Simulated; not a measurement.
# Zr3TiN4: one candidate of a structure search

Aim: relax a trial structure of Zr3TiN4 and see where it ends.

Method: DFT PBE, scalar-relativistic, plane waves, PAW.

## 1. Starting point

It takes space group Pm-3m (No. 221, cubic). Conventional cell: a = 4.735 Å, b = 4.735 Å, c = 4.735 Å, α = 90.00°, β = 90.00°, γ = 90.00°. Zr (site symmetry 4/mmm) has 6 N at 2.37 Å as nearest neighbours. Ti (site symmetry m-3m) is surrounded by 6 N at 2.37 Å. N (site symmetry m-3m) has 6 Zr at 2.37 Å as nearest neighbours. N (site symmetry 4/mmm) is surrounded by 4 Zr at 2.37 Å and 2 Ti at 2.37 Å.

As a file:

```
Zr Ti N
1.0
     4.73476    0.00000    0.00000
     0.00000    4.73476    0.00000
     0.00000    0.00000    4.73476
Zr Ti N
3 1 4
Direct
  0.50000 0.00000 0.50000
  0.00000 0.50000 0.50000
  0.50000 0.50000 0.00000
  0.00000 0.00000 0.00000
  0.50000 0.50000 0.50000
  0.00000 0.50000 0.00000
  0.50000 0.00000 0.00000
  0.00000 0.00000 0.50000
```

The start is an ordering of an alloy on its end members' structure types: elements ordered on the sites of the TiN type, Ti/Zr on Ti (Pm-3m, No. 221).

## 2. A first look at the guess

File input.yaml:

```yaml
crystal:
  lattice:
    - [4.73476015, 0.0, 0.0]
    - [0.0, 4.73476015, 0.0]
    - [0.0, 0.0, 4.73476015]
  atoms:
    - { symbol: Zr, position: [0.5, 0.0, 0.5] }
    - { symbol: Zr, position: [0.0, 0.5, 0.5] }
    - { symbol: Zr, position: [0.5, 0.5, 0.0] }
    - { symbol: Ti, position: [0.0, 0.0, 0.0], spin: 1.0 }
    - { symbol: "N", position: [0.5, 0.5, 0.5] }
    - { symbol: "N", position: [0.0, 0.5, 0.0] }
    - { symbol: "N", position: [0.5, 0.0, 0.0] }
    - { symbol: "N", position: [0.0, 0.0, 0.5] }
basis:
  ecutwfc: 420
kpoints:
  mp_grid: { grid: [4, 4, 4] }
hamiltonian:
  xc: pbe
scf:
  occupations: { method: gaussian, width: 0.1 }
  lower_state_search: "off"
output:
  forces: true
  stress: true
  eigenvalues: true
  populations: true
magnetization:
  spin_polarized: true
```

Run with:

```bash
> dft run input.yaml --threads 1 --pin off --max-ram 2560MiB --backend cpu --events-out ev --progress --plain --runs-dir out
```

Output, shortened:

```text
[...]
SCF converged after 19 iterations
Magnetization: 0.0000 μB (34.0000 up, 34.0000 down)
Absolute magnetization: 0.0001 μB (∫|ρ↑−ρ↓|, with the PAW one-centre terms)
Spin contamination: 0.0000 ħ² per cell (⟨S²⟩ above its minimum at these occupations)
[...]
Free energy (F): -16599.531236 eV
[...]
E sigma→0 (E₀):  -16599.523778 eV
Entropy (-TS):   -0.014915 eV (-1.864 meV/atom)
Fermi energy:    14.791191 eV
[...]
--- Forces (eV/Å), atoms counted from 1 ---
  atom   1  Zr    -0.00000000    -0.00000000     0.00000000
  atom   2  Zr     0.00000000     0.00000000     0.00000000
  atom   3  Zr     0.00000000     0.00000000    -0.00000000
  atom   4  Ti    -0.00000000     0.00000000     0.00000000
  atom   5  N      0.00000000     0.00000000     0.00000000
  atom   6  N      0.00000000    -0.00000000     0.00000000
  atom   7  N      0.00000000    -0.00000000     0.00000000
  atom   8  N      0.00000000    -0.00000000    -0.00000000
[...]
--- Stress (GPa, compression-positive) ---
      -25.460544       0.000000       0.000000
       -0.000000     -25.460544       0.000000
        0.000000       0.000000     -25.460544
  P = ⅓ Tr σ = -25.4605 GPa (-254.605 kbar)
--- Band table (eV; the first three rows and the last of 20) ---
[...]
--- Löwdin populations: 8 sites ---
  site symbol       q [e]    m [muB]
     0     Zr     11.1489    -0.0000
     1     Zr     11.1489    -0.0000
     2     Zr     11.1489    -0.0000
     3     Ti     11.0610     0.0001
     4      N      5.7639    -0.0000
     5      N      5.8143    -0.0000
     6      N      5.8143    -0.0000
     7      N      5.8143    -0.0000
  spilling = 0.004197 (of n_electrons = 68.000000)
```

It took 6.3 s on 1 thread of Intel Xeon Gold 6455B (Sapphire Rapids), shared host; peak memory 0.45 GiB.

Site by site:

```csv
atom,Löwdin electrons
Zr1,11.15
Zr2,11.15
Zr3,11.15
Ti4,11.06
N5,5.76
N6,5.81
N7,5.81
N8,5.81
```

The Löwdin counts miss 0.29 of the 68 electrons, which the atomic orbitals do not span, so they are no charges.

The probe gives pressure -25.5 GPa, largest force 0.00 eV/Å, gap on this mesh none (metal). A cheap, loose relaxation comes first.

## 3. A loose first relaxation

input.yaml, as its differences from that of step 2:

```diff
@@ -30 +30,6 @@
   spin_polarized: true
+relax:
+  adjacent_minimum: "off"
+  f_tol: 0.04
+  max_steps: 70
+  cell: { stress_tol: 0.4 }
```

Run with:

```bash
> dft run input.yaml --threads 1 --pin off --max-ram 2560MiB --backend cpu --events-out ev --progress --plain --runs-dir out
```

Output:

```text
Warning: RAYON_NUM_THREADS=1 ignored (pool sized by the plan → 1); use --threads N
Engine: dft, x86_64-unknown-linux-gnu
Pseudopotentials: kind: paw
Pseudopotential: Zr, paw, valence charge 12, recommended cutoff 420 eV (normal), Zr.paw
Pseudopotential: Ti, paw, valence charge 12, recommended cutoff 420 eV (normal), Ti.paw
Pseudopotential: N, paw, valence charge 5, recommended cutoff 420 eV (normal), N.paw
Functional definition: PBE
  parameter kappa = 0.804
  parameter beta = 0.06672455060314922
  exchange = pbe_x(kappa = kappa, mu = beta*pi^2/3)
  correlation = pbe_c(beta = beta)
Crystal: 8 atoms, lattice volume = 106.144 Å³
Basis set: ecut = 420 eV, 2103 PW (Γ), exchange–correlation on 64×64×64 points (8 copies of the dense FFT grid, shifted against one another)
Bands: 43, of which v1, the nominal top of the filled ones, is band 34 counted from 1 (33 counted from 0)
Symmetry: 48 space group operations
Space group: Pm-3m (ITA 221), of the structure as read, at distance tolerance 4.7e-5 Å
Magnetic group: BNS 221.92 (UNI 1594), of the structure as read, at distance tolerance 4.7e-5 Å
k-points: 10 of 64
Non-local potential: Zr, projectors of the file, l = 0: 3, l = 1: 2, l = 2: 2, l = 3: 2
Non-local potential: Ti, projectors of the file, l = 0: 3, l = 1: 2, l = 2: 3, l = 3: 1
Non-local potential: N, projectors of the file, l = 0: 2, l = 1: 2, l = 2: 1
PAW form: soft (Blöchl's): semilocal exchange-correlation on the pseudo side does not see the compensation charge
PAW one-centre angular grid: Zr, 590 points (default); XC on 64 Gauss nodes
PAW one-centre angular grid: Ti, 590 points (default); XC on 64 Gauss nodes
PAW one-centre angular grid: N, 110 points (default); XC on 64 Gauss nodes
Initial density: superposition of atomic densities (chi_scale 0.1, normalization cell, long waves kept (reshape's long-wave potential 0.01 eV rms))
Starting moments: Σ|m| = 1 μB on 1 of 8 sites
Initial wavefunctions: pseudopotential atomic-orbital guess
Functional: x = pbe(κ = 0.804, μ = 0.2195149727645171), c = pbe(β = 0.06672455060314922)
SCF iter   1: F=—  HF=-16599.867192 eV  |F-HF|=—  |Δ(HF+E_count)|=         —  Δρ=4.33e-2 (↑4.33e-2 ↓2.03e-2)  dr2=4.76e0  dr2_m=4.58e-1  M=0.080 μB ∫|m|=0.395 μB  β_m=0.30  ethr=3.10e-3  ⟨swp⟩=4.5  Hψ=3090  notcnv=0
preconditioner: auto → Kerker (q_TF=auto, 2.533 Å⁻¹)  [metal: Δε(μ)=0.055 eV  Ē_g=8.390 eV  σ=0.100 eV  W_gap=0.29  n_scr=26 (ndim 8)  ℏωp=21.6 eV  f_vac=0.000  D(μ)=3.50/eV (n_scr^D=26)]
spin=Collinear: Kerker preconditioning applied to the charge; magnetization (m = ρ↑ − ρ↓) channel mixes plain (no charge-response kernel on spin).
SCF iter   2: F=—  HF=-16599.490616 eV  |F-HF|=—  |Δ(HF+E_count)|=   3.77e-1  Δρ=1.90e-2 (↑1.69e-2 ↓1.90e-2)  dr2=6.04e-1  dr2_m=1.27e-1  M=0.249 μB ∫|m|=0.550 μB  β_m=0.30  ethr=3.10e-3  ⟨swp⟩=2.8  Hψ=1294  notcnv=0  defer=41
preconditioner: auto → Resta (q_TF=auto, 2.533 Å⁻¹)  ε∞=8.2  [insulator: Δε(μ)=0.185 eV  Ē_g=8.043 eV  σ=0.100 eV  W_gap=0.66  n_scr=26 (ndim 8)  ℏωp=21.6 eV  f_vac=0.000  D(μ)=1.17/eV (n_scr^D=6)  ε∞_Penn≈8.2]
spin=Collinear: Resta preconditioning applied to the charge; magnetization (m = ρ↑ − ρ↓) channel mixes plain (no charge-response kernel on spin).
SCF iter   3: F=—  HF=-16599.492259 eV  |F-HF|=—  |Δ(HF+E_count)|=   1.64e-3  Δρ=1.38e-2 (↑1.38e-2 ↓1.35e-2)  dr2=2.86e-1  dr2_m=7.86e-2  M=0.243 μB ∫|m|=0.493 μB  β_m=0.30  ethr=8.89e-4  ⟨swp⟩=2.0  Hψ=915  notcnv=0  defer=48
SCF iter   4: F=—  HF=-16599.509308 eV  |F-HF|=—  |Δ(HF+E_count)|=   1.70e-2  Δρ=8.17e-3 (↑7.49e-3 ↓8.17e-3)  dr2=3.50e-2  dr2_m=4.39e-2  M=0.243 μB ∫|m|=0.467 μB  β_m=0.30  ethr=4.20e-4  ⟨swp⟩=2.0  Hψ=1160  notcnv=0  defer=48
SCF iter   5: F=—  HF=-16599.516421 eV  |F-HF|=—  |Δ(HF+E_count)|=   7.11e-3  Δρ=5.32e-3 (↑5.32e-3 ↓5.31e-3)  dr2=1.37e-3  dr2_m=2.68e-2  M=0.236 μB ∫|m|=0.437 μB  β_m=0.30  ethr=5.14e-5  ⟨swp⟩=2.0  Hψ=1280  notcnv=0  defer=45
SCF iter   6: F=—  HF=-16599.520897 eV  |F-HF|=—  |Δ(HF+E_count)|=   4.48e-3  Δρ=4.22e-3 (↑4.12e-3 ↓4.22e-3)  dr2=7.16e-4  dr2_m=1.65e-2  M=0.229 μB ∫|m|=0.412 μB  β_m=0.30  ethr=2.02e-6  ⟨swp⟩=2.0  Hψ=1264  notcnv=0  defer=45
SCF iter   7: F=—  HF=-16599.523899 eV  |F-HF|=—  |Δ(HF+E_count)|=   3.00e-3  Δρ=3.34e-3 (↑3.23e-3 ↓3.34e-3)  dr2=4.35e-5  dr2_m=1.05e-2  M=0.222 μB ∫|m|=0.390 μB  β_m=0.30  ethr=1.05e-6  ⟨swp⟩=2.0  Hψ=1299  notcnv=0  defer=45
Mixer restart at iter 7: flushing history
spin-set hold released at iteration 7 (site moments contracting): the magnetisation degrees of freedom join the quasi-Newton model from the next iteration; the mixer history was flushed
SCF iter   8: F=—  HF=-16599.525494 eV  |F-HF|=—  |Δ(HF+E_count)|=   1.59e-3  Δρ=2.72e-3 (↑2.72e-3 ↓2.62e-3)  dr2=4.00e-5  dr2_m=6.93e-3  M=0.214 μB ∫|m|=0.369 μB  β_m=0.53  ethr=6.40e-8  ⟨swp⟩=2.0  Hψ=1538  notcnv=0  defer=53
SCF iter   9: F=—  HF=-16599.529202 eV  |F-HF|=—  |Δ(HF+E_count)|=   3.71e-3  Δρ=1.63e-3 (↑2.12e-4 ↓1.63e-3)  dr2=4.68e-3  dr2_m=7.44e-4  M=0.175 μB ∫|m|=0.287 μB  β_m=0.48  ethr=5.89e-8  ⟨swp⟩=2.8  Hψ=1746  notcnv=0  defer=53
SCF iter  10: F=—  HF=-16599.529239 eV  |F-HF|=—  |Δ(HF+E_count)|=   3.67e-5  Δρ=4.87e-4 (↑4.87e-4 ↓4.79e-4)  dr2=1.10e-5  dr2_m=2.25e-4  M=0.161 μB ∫|m|=0.255 μB  β_m=0.74  ethr=5.89e-8  ⟨swp⟩=2.5  Hψ=1578  notcnv=0  defer=53
SCF iter  11: F=—  HF=-16599.529825 eV  |F-HF|=—  |Δ(HF+E_count)|=   5.86e-4  Δρ=3.79e-4 (↑3.45e-4 ↓3.79e-4)  dr2=1.28e-5  dr2_m=1.27e-4  M=0.138 μB ∫|m|=0.213 μB  β_m=0.80  ethr=1.62e-8  ⟨swp⟩=3.0  Hψ=1682  notcnv=0  defer=52
SCF iter  12: F=—  HF=-16599.530433 eV  |F-HF|=—  |Δ(HF+E_count)|=   6.08e-4  Δρ=2.12e-4 (↑2.12e-4 ↓2.01e-4)  dr2=1.69e-5  dr2_m=3.82e-5  M=0.089 μB ∫|m|=0.130 μB  β_m=0.83  ethr=1.62e-8  ⟨swp⟩=3.0  Hψ=1757  notcnv=0  defer=52
SCF iter  13: F=—  HF=-16599.531099 eV  |F-HF|=—  |Δ(HF+E_count)|=   6.66e-4  Δρ=1.53e-4 (↑1.42e-4 ↓1.53e-4)  dr2=2.04e-6  dr2_m=2.07e-5  M=0.066 μB ∫|m|=0.095 μB  β_m=0.64  ethr=1.62e-8  ⟨swp⟩=2.9  Hψ=1580  notcnv=0  defer=52
SCF iter  14: F=—  HF=-16599.531204 eV  |F-HF|=—  |Δ(HF+E_count)|=   1.05e-4  Δρ=7.46e-5 (↑6.53e-5 ↓7.46e-5)  dr2=1.27e-6  dr2_m=4.55e-6  M=0.033 μB ∫|m|=0.047 μB  β_m=0.96  ethr=3.00e-9  ⟨swp⟩=3.0  Hψ=1774  notcnv=0  defer=52
SCF iter  15: F=—  HF=-16599.531235 eV  |F-HF|=—  |Δ(HF+E_count)|=   3.12e-5  Δρ=2.22e-5 (↑1.78e-5 ↓2.22e-5)  dr2=1.82e-6  dr2_m=1.09e-7  M=-0.005 μB ∫|m|=0.007 μB  β_m=0.94  ethr=1.87e-9  ⟨swp⟩=3.0  Hψ=2096  notcnv=0  defer=52
SCF iter  16: F=—  HF=-16599.531236 eV  |F-HF|=—  |Δ(HF+E_count)|=   4.29e-7  Δρ=1.49e-5 (↑9.72e-6 ↓1.49e-5)  dr2=6.93e-7  dr2_m=3.32e-8  M=-0.003 μB ∫|m|=0.004 μB  β_m=0.80  ethr=1.87e-9  ⟨swp⟩=2.0  Hψ=1451  notcnv=0  defer=51
iter 17 did not close the SCF: its close was put off for a magnetic moment that had not settled (scf_convergence_deferred on its scf_iter line)
SCF iter  17: F=-16599.531235 eV  HF=-16599.531235 eV  |F-HF|=2.06e-8  |Δ(HF+E_count)|=   1.31e-7  Δρ=6.38e-6 (↑5.96e-6 ↓6.38e-6)  dr2=8.41e-9  dr2_m=3.42e-8  M=-0.003 μB ∫|m|=0.004 μB  β_m=0.90  ethr=1.47e-10  ⟨swp⟩=8.2  Hψ=3386  notcnv=0
iter 18 did not close the SCF: its close was put off for a magnetic moment that had not settled (scf_convergence_deferred on its scf_iter line)
SCF iter  18: F=-16599.531236 eV  HF=-16599.531236 eV  |F-HF|=3.24e-10  |Δ(HF+E_count)|=   2.37e-7  Δρ=7.49e-7 (↑5.37e-7 ↓7.49e-7)  dr2=8.54e-10  dr2_m=1.64e-10  M=-0.000 μB ∫|m|=0.000 μB  β_m=0.95  ethr=1.24e-11  ⟨swp⟩=1.6  Hψ=3132  notcnv=0
SCF iter  19: F=-16599.531236 eV  HF=-16599.531236 eV  |F-HF|=1.46e-11  |Δ(HF+E_count)|=   1.02e-9  Δρ=1.68e-7 (↑1.16e-7 ↓1.68e-7)  dr2=4.01e-11  dr2_m=1.25e-11  M=0.000 μB ∫|m|=0.000 μB  ethr=1.26e-12  ⟨swp⟩=1.1  Hψ=2481  notcnv=0
WARN: the starting moments were not kept: the SCF closed with an absolute magnetisation of 6.6e-5 μB, where they sum to 1 μB in size (1 site). That is at most 0.1 of that sum. Measured as dr2_m measures the in/out step, that magnetisation stands 1.3e-9 eV from none, at or under the dr2_threshold of 1.0e-7 eV: it is no larger than a step whose dr2_m would equal this threshold. The system may hold no moment; this SCF shows only that its start led to no more than that. To try another start: raise the starting moments (crystal.atoms[].spin, magnetization.per_species, magnetization.initial_magnetization, or on a non-collinear deck that types none of these the spinor_matrix: blocks that start its atoms; where the total moment is fixed, keep their sum and leave initial_magnetization as it is; typed ones take the place of any that the run laid by itself, positive ones on a crystal's lanthanoids without a Hubbard term where scf.initial_density.shell_occupations: [] is typed) or, if the notice of its spin-set hold's release reads "site moments contracting" or "site moments show no strong build", lengthen the hold (scf.mixing.spin_hold: { on: { confirm: 4 } }). Each may lead to a state that holds a moment. A second SCF, from the converged charge density, with the starting moments and any scf.initial_density.shell_occupations laid on it anew, would have followed, and was not run: the deck does not ask for one (magnetization.retry_lost_moments is false, the default). To let it run, set magnetization.retry_lost_moments: true and run the deck again, where that key's refused combinations let it; where memory then withholds it, that run's warning says so.
SCF 1 converged in 19 iterations: F = -16599.531236 eV  dr2 = 4.01e-11
relax step   1: F+E_penalty+E_count = -16599.53123567 eV  Δ(F+E_penalty+E_count) = +0.000e0 eV  max|allowed force component| = 1.782e-28 eV/Å  Δτ_max = 0.0000 Å  P = -25.461 GPa  Ω = 106.144 Å³  (19 SCF iters, dr2 threshold 1.00e-7 eV, accepted)
[... 22 lines left out ...]
relax step   2: F+E_penalty+E_count = -16600.73402749 eV  Δ(F+E_penalty+E_count) = -1.203e0 eV  max|allowed force component| = 1.775e-29 eV/Å  Δτ_max = 0.0000 Å  P = +4.153 GPa  Ω = 91.365 Å³  energy of the carried Pulay correction = +3.283e-2 eV  (11 SCF iters, dr2 threshold 8.00e-7 eV, accepted)
[... 20 lines left out ...]
relax step   3: F+E_penalty+E_count = -16600.74741011 eV  Δ(F+E_penalty+E_count) = -1.338e-2 eV  max|allowed force component| = 4.122e-29 eV/Å  Δτ_max = 0.0000 Å  P = -0.949 GPa  Ω = 93.183 Å³  energy of the carried Pulay correction = +2.853e-2 eV  (10 SCF iters, dr2 threshold 8.00e-7 eV, accepted)
[... 19 lines left out ...]
relax step   4: F+E_penalty+E_count = -16600.74926456 eV  Δ(F+E_penalty+E_count) = -1.854e-3 eV  max|allowed force component| = 8.069e-30 eV/Å  Δτ_max = 0.0000 Å  P = -0.024 GPa  Ω = 92.839 Å³  energy of the carried Pulay correction = +2.933e-2 eV  (9 SCF iters, dr2 threshold 8.00e-7 eV, accepted)
[... 12 lines left out ...]
relax step   5: F+E_penalty+E_count = -16600.73346914 eV  Δ(F+E_penalty+E_count) = +1.580e-2 eV  max|allowed force component| = 7.313e-30 eV/Å  Δτ_max = 0.0000 Å  P = -0.316 GPa  Ω = 92.839 Å³  stress off target by 3.16e-1 GPa  SCF on the basis re-selected at this cell (its energy is not comparable with the rows above)  (6 SCF iters)
basis re-selected at this cell: Δ(F+E_penalty+E_count) = +1.580e-2 eV, ΔP = -0.292 GPa vs the last step (what re-selecting the basis moved, of the pressure what is left beyond the Pulay correction that the steps carried, after the strain that the cell walked since its last selection, with what the two solves' SCF thresholds leave and, on support functions, any second-order correction that the steps lacked; it is no measure of the basis error at this ecutwfc). This SCF's stress stands 3.16e-1 GPa from its target on what of the cell is left free (relax.cell.stress_tol is 4.00e-1 GPa) and its largest allowed force component is 7.31e-30 eV/Å (relax.f_tol is 4.00e-2 eV/Å): within both
SCF converged after 6 iterations
Magnetization: 0.0000 μB (34.0000 up, 34.0000 down)
Absolute magnetization: 0.0000 μB (∫|ρ↑−ρ↓|, with the PAW one-centre terms)
Spin contamination: 0.0000 ħ² per cell (⟨S²⟩ above its minimum at these occupations)
Per-site moments (μB) at R_I (Å): [(-1.5812269787472278e-7, 0.933909179812593), (-1.5812269753281232e-7, 0.933909179812593), (-1.5812269737818624e-7, 0.933909179812593), (2.583139729604969e-5, 0.933909179812593), (-7.98144829197608e-7, 0.933909179812593), (-2.909988904318099e-7, 0.933909179812593), (-2.909988906184952e-7, 0.933909179812593), (-2.9099889056869543e-7, 0.933909179812593)]
Free energy (F): -16600.733469 eV
Harris-Foulkes:  -16600.733469 eV  (|F-HF|=2.31e-9)
Internal energy: -16600.719954 eV  (E = F + TS)
E sigma→0 (E₀):  -16600.726712 eV
Entropy (-TS):   -0.013515 eV (-1.689 meV/atom)
Fermi energy:    17.172022 eV
--- Per-component energies (eV) ---
  E_band       = -187.661438
  E_kinetic    = 1806.908653
  E_local      = -2723.891610  (includes V_loc(G=0)·N_el)
  E_nonlocal   = 421.003746
  E_hartree    = 902.157136
  E_xc         = -831.940670
  E_vxc        = -1012.729657  (∫ρ·V_xc dr)
  E_paw        = -10415.094926  (= ΣΔE_a)
  E_vpaw       = -483.266484  (= ΣTr[D̂ρ^β])
  E_aug_tail   = 0.000583  (compensation charges beyond the density's cutoff)
  E_ewald      = -5759.862867
  E_smearing   = -0.013515  (= −TS)
  E_closure    = 0.000000  (closes the sum)
  Σ components = -16600.733469   (vs F -16600.733469, Δ=0.00e0)
--- Forces (eV/Å), atoms counted from 1 ---
  atom   1  Zr     0.00000000    -0.00000000     0.00000000
  atom   2  Zr    -0.00000000     0.00000000     0.00000000
  atom   3  Zr    -0.00000000    -0.00000000    -0.00000000
  atom   4  Ti    -0.00000000     0.00000000    -0.00000000
  atom   5  N      0.00000000     0.00000000    -0.00000000
  atom   6  N     -0.00000000     0.00000000    -0.00000000
  atom   7  N      0.00000000     0.00000000     0.00000000
  atom   8  N      0.00000000     0.00000000     0.00000000
  max |Σ_I F_I| component: 7.89e-31 eV/Å
--- Stress (GPa, compression-positive) ---
       -0.315971      -0.000000      -0.000000
       -0.000000      -0.315971      -0.000000
       -0.000000      -0.000000      -0.315971
  P = ⅓ Tr σ = -0.3160 GPa (-3.160 kbar)
--- Band table (eV; the first three rows and the last of 20) ---
  k-point 0 ↑: bands = ["-40.6965", "-32.2614", "-32.0974", "-32.0974", "-16.9733", "-16.9733", "-16.9733", "-10.7417", "-10.7417", "-10.7417", "-10.2671", "-10.2671", "-10.2671", "-10.0089", "-10.0089", "-10.0089", "0.8937", "1.3240", "1.7406", "1.7406", "12.4260", "12.4260", "12.4260", "13.9272", "13.9272", "13.9272", "13.9515", "13.9515", "13.9515", "14.3448", "14.3448", "14.3448", "14.7735", "14.7735", "14.7735", "16.7815", "16.7815", "16.7815", "18.1493", "18.1493", "19.8211", "19.8211", "20.2630"]
[... 3 lines left out ...]
--- Relaxed structure (4 steps of the walk, 4 accepted, 1 SCFs on fresh bases) ---
  F+E_penalty+E_count = -16600.73346914 eV   max|allowed force component| = 7.313e-30 eV/Å   (the final SCF, on the basis selected at the relaxed cell)
  cell:  # Å, volume = 92.8393 Å³
    - [4.528044508182269, -3.4606553688208144e-33, -1.5407439555097885e-33]
    - [-3.4606553688208144e-33, 4.528044508182269, 0.0]
    - [-1.0271626370065259e-33, 0.0, 4.528044508182269]
  atoms:
    - { symbol: Zr, position: [0.5, -6.237047892264823e-34, 0.5] }
    - { symbol: Zr, position: [8.338661855963477e-34, 0.5, 0.5] }
    - { symbol: Zr, position: [0.5, 0.5, 7.457339871184531e-35] }
    - { symbol: Ti, position: [-3.776125734773582e-33, 4.0676399297381054e-34, 2.0338199648681028e-35] }
    - { symbol: N, position: [0.5, 0.5, 0.5] }
    - { symbol: N, position: [5.084549912171511e-34, 0.5, -3.389699941447865e-35] }
    - { symbol: N, position: [0.5, -2.4405839578429214e-34, -8.813219847765375e-35] }
    - { symbol: N, position: [2.915141949644595e-34, 2.440583957842513e-34, 0.5] }
--- Löwdin populations: 8 sites ---
  site symbol       q [e]    m [muB]
     0     Zr     11.2260    -0.0000
     1     Zr     11.2260    -0.0000
     2     Zr     11.2260    -0.0000
     3     Ti     11.1013     0.0000
     4      N      5.6987    -0.0000
     5      N      5.7535    -0.0000
     6      N      5.7535    -0.0000
     7      N      5.7535    -0.0000
  spilling = 0.003844 (of n_electrons = 68.000000)
```

It took 25 s on 1 thread of Intel Xeon Gold 6455B (Sapphire Rapids), shared host; peak memory 0.48 GiB.

Step by step:

```
step  E - E(step 1) (eV/cell)  largest force component (eV/Å)  pressure (GPa)  volume (Å³)
   1                   0.0000                          0.0000          -25.46       106.14
   2                  -1.2028                          0.0000            4.15        91.36
   3                  -1.2162                          0.0000           -0.95        93.18
   4                  -1.2180                          0.0000           -0.02        92.84
   5                  -1.2022                          0.0000           -0.32        92.84
```

Step 1 is the start. Step 5 repeats the geometry before it on a plane-wave basis chosen anew for that cell, so its energy need not be comparable with the rows above.

|  | before | after | change |
| --- | --- | --- | --- |
| a (Å) | 4.735 | 4.528 | -4.4 % |
| b (Å) | 4.735 | 4.528 | -4.4 % |
| c (Å) | 4.735 | 4.528 | -4.4 % |
| volume (Å³/atom) | 13.27 | 11.60 | -12.5 % |
| shortest distance (Å) | 2.367 | 2.264 | -4.4 % |
| space group (0.01 Å) | Pm-3m | Pm-3m | same |

Forces and stress were held to the start's 48 operations: a distortion of lower symmetry was not tested.

Site by site:

```csv
atom,Löwdin electrons
Zr1,11.23
Zr2,11.23
Zr3,11.23
Ti4,11.10
N5,5.70
N6,5.75
N7,5.75
N8,5.75
```

The Löwdin counts miss 0.26 of the 68 electrons, which the atomic orbitals do not span, so they are no charges.

[end of part 1 of 2]
